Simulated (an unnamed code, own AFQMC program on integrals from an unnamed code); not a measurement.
# The bromine atom (doublet): quantum Monte Carlo beside coupled cluster as a free ligand, def2-SVP

Aim: compute the bromine atom (doublet) with auxiliary-field quantum Monte Carlo on the same integrals as coupled cluster, and set the energies side by side.

The runs use the unnamed code, Gaussian basis, and an in-house AFQMC program on its integrals; all values are calculated; def2-SVP, frozen cores.

Plan: Full CI; PBE (unrestricted); r2SCAN (unrestricted); PBE0 (unrestricted); B3LYP (unrestricted); CCSD(T) on UHF; wB97M-V (unrestricted); B2PLYP (unrestricted); CCSDT(Q) on UHF; CCSDTQ on UHF; Phaseless AFQMC, CISD trial on UHF; Phaseless AFQMC, single-determinant trial on UHF; Free-projection AFQMC, CISD trial on UHF.

### 1 The atom

A free atom, in its lowest state of this spin that the program finds. No spin-orbit coupling is included. The filled d shell of Br may be among the frozen orbitals whatever the setting's name suggests; the logs give the count.

1 atom, charge 0, spin multiplicity 2.

### 2 Full CI

in.yaml

```yaml
crystal:
  periodic: [false, false, false]
  atoms:
    - {symbol: Br, position_ang: [-1.467100, 0.137400, -2.564500]}
basis:
  gaussian: {orbitals: def2-SVP}
magnetization: {spin_polarized: false, initial_magnetization: 1}
correlation: {method: fci, electrons: outside_noble_gas}
```

Command:

```bash
$ dft run in.yaml --threads 1 --pin off --events-out ev --progress --plain --max-ram 24576MiB --backend cuda --devices 0, --max-vram 18GiB
```

The log of the run:

```text
Functional definition: HF
  name "HF"
  cite "Fock, Z. Phys. 61, 126 (1930) doi:10.1007/BF01340294"
  parent pbe
  exchange = exact_x
  correlation = 0
283 factors; integrals over basis functions are off by at most 4.7e-8 eV
mean field evaluation 1: about -69989.7971 eV, gradient 2.7e0 eV
mean field evaluation 2: about -69989.7971 eV, gradient 2.7e0 eV
mean field evaluation 4: about -69989.8243 eV, gradient 3.1e-1 eV
mean field evaluation 8: about -69989.8244 eV, gradient 4.7e-5 eV
mean field evaluation 16: about -69989.8244 eV, gradient 1.1e-4 eV
mean field evaluation 32: about -69989.8244 eV, gradient 2.5e-2 eV
mean field -69989.82442050 eV, -2572.0786066467 hartree, gradient 4.4e-7 eV, S^2 0.750000; 3 other end points of the search recorded, 0 dependent functions left out
14 core orbitals not correlated: weight in the atoms' cores, before any rotation towards them, 1.000 or more for the frozen orbitals, at most 0.000 for the correlated occupied ones
reference -69989.82442050 eV, -2572.0786066467 hartree; 4, 3 occupied and 14, 15 virtual orbitals, 283 factors
state -69993.02060678 eV, -2572.1960643257 hartree
Total energy: -69993.02060678 eV, -2572.1960643257 hartree
```

Wall time 11 s (1 × H100 (card shared with other runs) with 1 thread, shared host).

From the report: 312,160 determinants, symmetry B2u.

### 3 PBE (unrestricted)

in.yaml

```yaml
crystal:
  periodic: [false, false, false]
  atoms:
    - {symbol: Br, position_ang: [-1.467100, 0.137400, -2.564500]}
basis:
  gaussian: {orbitals: def2-SVP}
magnetization: {spin_polarized: true, initial_magnetization: 1}
hamiltonian: {xc: {name: PBE}}
output: {orbitals: {seedname: orbitals}}
```

Command:

```bash
$ dft run in.yaml --threads 1 --pin off --events-out ev --progress --plain --max-ram 8192MiB --backend cpu
```

The log of the run:

```text
Functional definition: PBE
  name "PBE"
  cite "Perdew, Burke & Ernzerhof, Phys. Rev. Lett. 77, 3865 (1996) doi:10.1103/PhysRevLett.77.3865"
  parent pbe
  parameter kappa = 0.804
  parameter beta = 0.06672455060314922
  exchange = pbe_x(kappa = kappa, mu = beta*pi^2/3)
  correlation = pbe_c(beta = beta)
300 factors; their error is unknown
mean field evaluation 1: about -70025.9773 eV, gradient 5.2e0 eV
mean field evaluation 2: about -70025.9167 eV, gradient 5.1e0 eV
mean field evaluation 4: about -70026.0362 eV, gradient 1.4e0 eV
mean field evaluation 8: about -70025.9790 eV, gradient 3.9e-2 eV
mean field evaluation 16: about -70025.9800 eV, gradient 6.5e-2 eV
mean field -70025.97896596 eV, -2573.4072616857 hartree, gradient 4.7e-6 eV, S^2 0.751246; 2 other end points of the search recorded, 0 dependent functions left out
reference -70025.97898278 eV, -2573.4072623039 hartree; 18, 17 occupied and 14, 15 virtual orbitals, 300 factors
Total energy: -70025.97898278 eV, -2573.4072623039 hartree
```

It took 0.76 s on 1 thread, shared host.

From the report: ⟨S²⟩ of the determinant 0.751 (pure doublet: 0.75).

### 4 r2SCAN (unrestricted)

in.yaml, as its differences from that of step 3:

```diff
@@ -7,3 +7,2 @@
 magnetization: {spin_polarized: true, initial_magnetization: 1}
-hamiltonian: {xc: {name: PBE}}
-output: {orbitals: {seedname: orbitals}}
+hamiltonian: {xc: {name: r2SCAN}}
```

The command is unchanged.

The log of the run, shortened:

```text
Functional definition: r2SCAN
  name "r2SCAN"
  cite "Furness, Kaplan, Ning, Perdew & Sun, J. Phys. Chem. Lett. 11, 8208 (2020) doi:10.1021/acs.jpclett.0c02405"
  cite "Furness, Kaplan, Ning, Perdew & Sun, J. Phys. Chem. Lett. 11, 9248 (2020) doi:10.1021/acs.jpclett.0c03077"
  parent r2scan
[...]
300 factors; their error is unknown
[...]
mean field -70036.32570699 eV, -2573.7874974051 hartree, gradient 1.7e-5 eV, S^2 0.752565; 6 other end points of the search recorded, 0 dependent functions left out
reference -70036.32571089 eV, -2573.7874975486 hartree; 18, 17 occupied and 14, 15 virtual orbitals, 300 factors
Total energy: -70036.32571089 eV, -2573.7874975486 hartree
```

It took 3.5 s on 1 thread, shared host.

From the report: ⟨S²⟩ of the determinant 0.753 (pure doublet: 0.75).

### 5 PBE0 (unrestricted)

in.yaml, as its differences from that of step 4:

```diff
@@ -7,2 +7,3 @@
 magnetization: {spin_polarized: true, initial_magnetization: 1}
-hamiltonian: {xc: {name: r2SCAN}}
+hamiltonian: {xc: {name: PBE0}}
+output: {orbitals: {seedname: orbitals}}
```

Launched as before.

The log of the run:

```text
Functional definition: PBE0
  name "PBE0"
  cite "Adamo & Barone, J. Chem. Phys. 110, 6158 (1999) doi:10.1063/1.478522"
  cite "Perdew, Burke & Ernzerhof, Phys. Rev. Lett. 77, 3865 (1996) doi:10.1103/PhysRevLett.77.3865"
  parent pbe
  parameter a = 0.25
  parameter kappa = 0.804
  parameter beta = 0.06672455060314922
  exchange = (1 - a)*pbe_x(kappa = kappa, mu = beta*pi^2/3) + a*exact_x
  correlation = pbe_c(beta = beta)
223 factors; integrals over basis functions are off by at most 2.2e-4 eV
mean field evaluation 1: about -70028.4305 eV, gradient 3.5e0 eV
mean field evaluation 2: about -70028.4777 eV, gradient 1.2e0 eV
mean field evaluation 4: about -70028.4812 eV, gradient 3.6e-1 eV
mean field evaluation 8: about -70028.4815 eV, gradient 6.9e-4 eV
mean field -70028.48148608 eV, -2573.4992276039 hartree, gradient 2.8e-5 eV, S^2 0.752028; 0 other end points of the search recorded, 0 dependent functions left out
reference -70028.48149873 eV, -2573.4992280687 hartree; 18, 17 occupied and 14, 15 virtual orbitals, 223 factors
Total energy: -70028.48149873 eV, -2573.4992280687 hartree
```

It took 0.59 s on 1 thread, shared host.

From the report: ⟨S²⟩ of the determinant 0.752 (pure doublet: 0.75).

### 6 B3LYP (unrestricted)

in.yaml, as its differences from that of step 5:

```diff
@@ -7,3 +7,2 @@
 magnetization: {spin_polarized: true, initial_magnetization: 1}
-hamiltonian: {xc: {name: PBE0}}
-output: {orbitals: {seedname: orbitals}}
+hamiltonian: {xc: {name: B3LYP}}
```

The command is unchanged.

The log of the run, shortened:

```text
Functional definition: B3LYP
  name "B3LYP"
  cite "Stephens, Devlin, Chabalowski & Frisch, J. Phys. Chem. 98, 11623 (1994) doi:10.1021/j100096a001"
  cite "Becke, Phys. Rev. A 38, 3098 (1988) doi:10.1103/PhysRevA.38.3098"
  cite "Lee, Yang & Parr, Phys. Rev. B 37, 785 (1988) doi:10.1103/PhysRevB.37.785"
  cite "Vosko, Wilk & Nusair, Can. J. Phys. 58, 1200 (1980) doi:10.1139/p80-159"
[...]
223 factors; integrals over basis functions are off by at most 2.2e-4 eV
[...]
mean field -70037.38786345 eV, -2573.8265309353 hartree, gradient 1.8e-5 eV, S^2 0.751447; 0 other end points of the search recorded, 0 dependent functions left out
reference -70037.38800762 eV, -2573.8265362335 hartree; 18, 17 occupied and 14, 15 virtual orbitals, 223 factors
Total energy: -70037.38800762 eV, -2573.8265362335 hartree
```

Wall time 0.55 s (1 thread, shared host).

From the report: ⟨S²⟩ of the determinant 0.751 (pure doublet: 0.75).

### 7 CCSD(T) on UHF

in.yaml, as its differences from that of step 6:

```diff
@@ -7,2 +7,2 @@
 magnetization: {spin_polarized: true, initial_magnetization: 1}
-hamiltonian: {xc: {name: B3LYP}}
+correlation: {method: ccsd_t, electrons: outside_noble_gas, hamiltonian_folder: ham}
```

Command:

```bash
$ dft run in.yaml --threads 1 --pin off --events-out ev --progress --plain --max-ram 24576MiB --backend cuda --devices 0, --max-vram 18GiB
```

The log of the run, shortened:

```text
Functional definition: HF
  name "HF"
  cite "Fock, Z. Phys. 61, 126 (1930) doi:10.1007/BF01340294"
  parent pbe
[...]
223 factors; integrals over basis functions are off by at most 2.2e-4 eV
[...]
mean field -69989.92225285 eV, -2572.0822019189 hartree, gradient 7.0e-7 eV, S^2 0.755906; 4 other end points of the search recorded, 0 dependent functions left out
14 core orbitals not correlated: weight in the atoms' cores, before any rotation towards them, 1.000 or more for the frozen orbitals, at most 0.000 for the correlated occupied ones
reference -69989.92225285 eV, -2572.0822019189 hartree; 4, 3 occupied and 14, 15 virtual orbitals, 223 factors
second order -2.65336865 eV of doubles, -0.00000000 eV of singles
cycle   1  -2.97643270 eV  change   -3.2e-1 eV  update   3.1e-2
[...]
cycle   7  -3.05538253 eV  change    2.4e-6 eV  update   1.7e-6
perturbative correction -0.03616875 eV, -0.0013291769 hartree
Total energy: -69993.01380412 eV, -2572.1958143328 hartree
```

Run time: 5.5 s. Hardware: 1 × H100 (card shared with other runs) with 1 thread, shared host.

From the report: ⟨S²⟩ of the determinant 0.756 (pure doublet: 0.75); correlation -3.0916 eV; T1 0.005; largest double amplitude 0.05.

This run also writes the integrals to the folder ham.

### 8 wB97M-V (unrestricted)

in.yaml

```yaml
crystal:
  periodic: [false, false, false]
  atoms:
    - {symbol: Br, position_ang: [-1.467100, 0.137400, -2.564500]}
basis:
  gaussian: {orbitals: def2-SVP}
magnetization: {spin_polarized: true, initial_magnetization: 1}
hamiltonian: {xc: {name: wB97M-V}}
output: {orbitals: {seedname: orbitals}}
```

Command:

```bash
$ dft run in.yaml --threads 1 --pin off --events-out ev --progress --plain --max-ram 8192MiB --backend cpu
```

The log of the run, shortened:

```text
Functional definition: wB97M-V
  name "wB97M-V"
  cite "Mardirossian & Head-Gordon, J. Chem. Phys. 144, 214110 (2016) doi:10.1063/1.4952647"
  cite "Becke, J. Chem. Phys. 107, 8554 (1997) doi:10.1063/1.475007"
  cite "Vydrov & Van Voorhis, J. Chem. Phys. 133, 244103 (2010) doi:10.1063/1.3521275"
  # Of w^i u^j: cxij and so on, Table III.
[...]
  gx(w, u) = 1 - cx + cx01*u + cx10*w
  gss(w, u) = css00 + css04*u^4 + css10*w + css20*w^2 + css43*w^4*u^3
  gos(w, u) = cos00 + cos10*w + (cos20 + cos21*u)*w^2 + (cos60 + cos61*u)*w^6
[...]
      + integral(e_c_pw_mod_opposite_spin*gos(b97_w_opposite, b97_u_opposite)) + vv10(b, c)
223 factors; integrals over basis functions are off by at most 2.2e-4 eV
51 factors; integrals over basis functions are off by at most 6.6e-6 eV
[...]
mean field -70032.75498217 eV, -2573.6562756886 hartree, gradient 5.0e-6 eV, S^2 0.751461; 0 other end points of the search recorded, 0 dependent functions left out
reference -70032.75499893 eV, -2573.6562763046 hartree; 18, 17 occupied and 14, 15 virtual orbitals, 223 factors
Total energy: -70032.75499893 eV, -2573.6562763046 hartree
```

Wall time 2.2 s (1 thread, shared host).

From the report: ⟨S²⟩ of the determinant 0.751 (pure doublet: 0.75).

### 9 B2PLYP (unrestricted)

in.yaml, as its differences from that of step 8:

```diff
@@ -7,3 +7,3 @@
 magnetization: {spin_polarized: true, initial_magnetization: 1}
-hamiltonian: {xc: {name: wB97M-V}}
-output: {orbitals: {seedname: orbitals}}
+hamiltonian: {xc: {name: B2PLYP}}
+correlation: {electrons: outside_noble_gas}
```

Same command.

The log of the run, shortened:

```text
Functional definition: B2PLYP
  name "B2PLYP"
  cite "Grimme, J. Chem. Phys. 124, 034108 (2006) doi:10.1063/1.2148954"
  cite "Becke, Phys. Rev. A 38, 3098 (1988) doi:10.1103/PhysRevA.38.3098"
  cite "Lee, Yang & Parr, Phys. Rev. B 37, 785 (1988) doi:10.1103/PhysRevB.37.785"
[...]
223 factors; integrals over basis functions are off by at most 2.2e-4 eV
[...]
mean field -70024.06161027 eV, -2573.3368001635 hartree, gradient 6.0e-6 eV, S^2 0.752854; 0 other end points of the search recorded, 0 dependent functions left out
14 core orbitals not correlated: weight in the atoms' cores, before any rotation towards them, 1.000 or more for the frozen orbitals, at most 0.000 for the correlated occupied ones
reference -70024.06170281 eV, -2573.3368035646 hartree; 4, 3 occupied and 14, 15 virtual orbitals, 223 factors
second order -3.22921490 eV of doubles, -0.00000000 eV of singles
Total energy: -70024.93359083 eV, -2573.3688448584 hartree
```

It took 0.88 s on 1 thread, shared host.

From the report: ⟨S²⟩ of the determinant 0.753 (pure doublet: 0.75).

(Part 1 of 2 ends here.)

Hardware for the timed runs behind this: one thread (processor not recorded), plus one NVIDIA H100 GPU for 3 of the runs. Some GPUs were shared, and the unnamed code was a development build.
